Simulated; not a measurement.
# TiNbB4 (P6/mmm): charge-density difference against the sublattices from a Python script

A script is to give a charge-density difference against the sublattices; the system is TiNbB4 (P6/mmm).

Computed with an electronic-structure code through its Python package. Level of theory: DFT PBEsol, plane waves, PAW.

**1. Starting point**

The structure is hexagonal, space group P6/mmm (No. 191). Conventional cell: a = 3.071 Å, b = 3.071 Å, c = 6.565 Å, α = 90.00°, β = 90.00°, γ = 120.00°. Ti (site symmetry 6/mmm) has 12 B at 2.38 Å as nearest neighbours. Nb (site symmetry 6/mmm) has 12 B at 2.46 Å as nearest neighbours. B (site symmetry 3m) has 3 B at 1.77 Å and 3 Ti at 2.38 Å and 3 Nb at 2.46 Å as nearest neighbours.

No structure file is read: the coordinates are typed or built in the script.

**2. The script**

File run_drho.py:

```python
"""Charge transfer in TiNbB4 from a density difference."""

import logging
import sys

import dft
import numpy as np

logging.basicConfig(stream=sys.stdout, format="%(levelname)s:%(name)s:%(message)s")
logger = logging.getLogger("run")
logger.setLevel(logging.INFO)

VECTORS = np.array([
    [3.07106, 0.0, 0.0],
    [-1.53553, 2.65962, 0.0],
    [0.0, 0.0, 6.56529],
])
SITES = [
    ("Ti", (0.0, 0.0, 0.5)),
    ("Nb", (0.0, 0.0, 0.0)),
    ("B", (1 / 3, 2 / 3, 0.74077)),
    ("B", (1 / 3, 2 / 3, 0.25923)),
    ("B", (2 / 3, 1 / 3, 0.74077)),
    ("B", (2 / 3, 1 / 3, 0.25923)),
]


def make_crystal(cell):
    crystal = dft.Crystal(lattice=dft.Lattice.of(cell))
    for symbol, position in SITES:
        crystal = crystal.atom(symbol, position)
    return crystal


def main() -> None:
    # same cell, cutoff and mesh for the crystal and its parts
    def solve(crystal):
        return (
            crystal.calculation()
            .functional(dft.Functional.PBESOL)
            .occupations(dft.OccupationsMethod.FERMI_DIRAC)
            .basis(460, grid_basis="typed")
            .kpoints(9, 9, 4)
            .density()
            .run(threads=1)
        )


    whole = solve(make_crystal(VECTORS))
    difference = whole.density().channels[0].density_e_per_ang3.copy()
    binding = whole.report["free_energy_ev"]
    for element in ["Ti", "Nb", "B"]:
        part = dft.Crystal(lattice=dft.Lattice.of(VECTORS))
        for symbol, position in SITES:
            if symbol == element:
                part = part.atom(symbol, position)
        alone = solve(part)
        difference -= alone.density().channels[0].density_e_per_ang3
        binding -= alone.report["free_energy_ev"]
        logger.info(f"{element} sublattice: {alone.report['n_electrons']:g} electrons, {alone.report['n_iterations']} iterations")

    voxel = abs(np.linalg.det(VECTORS)) / difference.size
    logger.info(f"energy of the crystal less its unpolarised sublattices: {binding / len(SITES):.4f} eV/atom")
    logger.info(f"net charge of the difference {difference.sum() * voxel:.5f} e, charge moved {0.5 * np.abs(difference).sum() * voxel:.3f} e")
    logger.info(f"extremes {difference.min():.4f} and {difference.max():.4f} e/A^3")
    for (symbol, position) in SITES:
        index = tuple(int(round(p * n)) % n for p, n in zip(position, difference.shape))
        logger.info(f"  change of the pseudo-density at the grid point nearest {symbol}: {difference[index]:+.4f} e/A^3")
    profile = difference.mean(axis=(0, 1))
    print("planar mean along the third vector:", np.round(profile[:: max(len(profile) // 12, 1)], 4))


if __name__ == "__main__":
    main()
```

**3. The calls as engine input**

The engine receives this input (first run):

```yaml
crystal:
  lattice:
    - [3.07106, 0.0, 0.0]
    - [-1.53553, 2.65962, 0.0]
    - [0.0, 0.0, 6.56529]
  atoms:
    - { symbol: Ti, position: [0.0, 0.0, 0.5] }
    - { symbol: Nb, position: [0.0, 0.0, 0.0] }
    - { symbol: B, position: [0.3333333333333333, 0.6666666666666666, 0.74077] }
    - { symbol: B, position: [0.3333333333333333, 0.6666666666666666, 0.25923] }
    - { symbol: B, position: [0.6666666666666666, 0.3333333333333333, 0.74077] }
    - { symbol: B, position: [0.6666666666666666, 0.3333333333333333, 0.25923] }
basis:
  ecutwfc: 460.0
  fft_grid_basis: typed
kpoints:
  mp_grid:
    grid: [9, 9, 4]
hamiltonian:
  xc: pbesol
scf:
  occupations:
    method: fermi_dirac
output:
  write_density: true
```

**4. The run**

Started as:

```sh
> python run_drho.py
```

Standard output:

```text
INFO:run:Ti sublattice: 12 electrons, 8 iterations
INFO:run:Nb sublattice: 13 electrons, 6 iterations
INFO:run:B sublattice: 12 electrons, 6 iterations
INFO:run:energy of the crystal less its unpolarised sublattices: -2.8406 eV/atom
INFO:run:net charge of the difference -0.00000 e, charge moved 0.941 e
INFO:run:extremes -0.1378 and 0.1925 e/A^3
INFO:run:  change of the pseudo-density at the grid point nearest Ti: -0.1151 e/A^3
INFO:run:  change of the pseudo-density at the grid point nearest Nb: -0.1005 e/A^3
INFO:run:  change of the pseudo-density at the grid point nearest B: -0.0747 e/A^3
INFO:run:  change of the pseudo-density at the grid point nearest B: -0.0747 e/A^3
INFO:run:  change of the pseudo-density at the grid point nearest B: -0.0747 e/A^3
INFO:run:  change of the pseudo-density at the grid point nearest B: -0.0747 e/A^3
planar mean along the third vector: [-0.022  -0.0111  0.0433 -0.0494  0.0394  0.001  -0.0237  0.001   0.0394
 -0.0494  0.0433 -0.0111]
```

Wall time 6.1 s (1 thread of Arm Neoverse V1, shared host); peak memory 0.42 GiB.

**5. Inputs of later runs**

The engine's inputs for the other runs:

Run 2, against run 1:

```diff
@@ -8,5 +7,0 @@
-    - { symbol: Nb, position: [0.0, 0.0, 0.0] }
-    - { symbol: B, position: [0.3333333333333333, 0.6666666666666666, 0.74077] }
-    - { symbol: B, position: [0.3333333333333333, 0.6666666666666666, 0.25923] }
-    - { symbol: B, position: [0.6666666666666666, 0.3333333333333333, 0.74077] }
-    - { symbol: B, position: [0.6666666666666666, 0.3333333333333333, 0.25923] }
```

Run 3, against run 1:

```diff
@@ -7 +6,0 @@
-    - { symbol: Ti, position: [0.0, 0.0, 0.5] }
@@ -9,4 +7,0 @@
-    - { symbol: B, position: [0.3333333333333333, 0.6666666666666666, 0.74077] }
-    - { symbol: B, position: [0.3333333333333333, 0.6666666666666666, 0.25923] }
-    - { symbol: B, position: [0.6666666666666666, 0.3333333333333333, 0.74077] }
-    - { symbol: B, position: [0.6666666666666666, 0.3333333333333333, 0.25923] }
```

Run 4, against run 1:

```diff
@@ -7,2 +6,0 @@
-    - { symbol: Ti, position: [0.0, 0.0, 0.5] }
-    - { symbol: Nb, position: [0.0, 0.0, 0.0] }
```

**6. What the script built**

Run 4 starts from these 4 atoms:

```xyz
4
Lattice="3.071 0.000 0.000 -1.536 2.660 0.000 0.000 0.000 6.565" Properties=species:S:1:pos:R:3 pbc="T T T"
B     0.000    1.773    4.863
B     0.000    1.773    1.702
B     1.536    0.887    4.863
B     1.536    0.887    1.702
```

**7. Run by run**

One row for each of the 4 runs:

| run | system | energy (eV/atom) | volume (Å³/atom) | SCF cycles | CPU time (s) |
| --- | --- | --- | --- | --- | --- |
| 1 | TiNbB4 (6 atoms) | -1264.3115 | 8.94 | 6 | 2.2 |
| 2 | Ti (1 atom) | -2471.3835 | 53.62 | 8 | 1 |
| 3 | Nb (1 atom) | -4492.3165 | 53.62 | 6 | 1.1 |
| 4 | B (4 atoms) | -151.2813 | 13.41 | 6 | 0.9 |

Energies are free energies F = E - TS of the smeared occupations. Totals carry meaning only in balanced differences at one level of theory.

**8. What came out**

| quantity | value |
| --- | --- |
| charge moved | 0.941 e |
| crystal less its sublattices | -2.8406 eV/atom |
| runs compared | 4 |

In words: All 4 runs converged, in 6 to 8 cycles. Reading the output:
- No spin polarisation was allowed.
- The mesh is modest for a metal, so energies are good to some meV an atom at best, and derived values to several per cent.
- Densities and potentials on the grid are those of the valence electrons, and inside the cores they hang on the potentials used.
- This cell is a computed structure, which may not be the phase found in nature.
- The fields are smooth valence densities, so values at the nuclei aren't all-electron ones; the sublattices are artificial, unpolarised references.
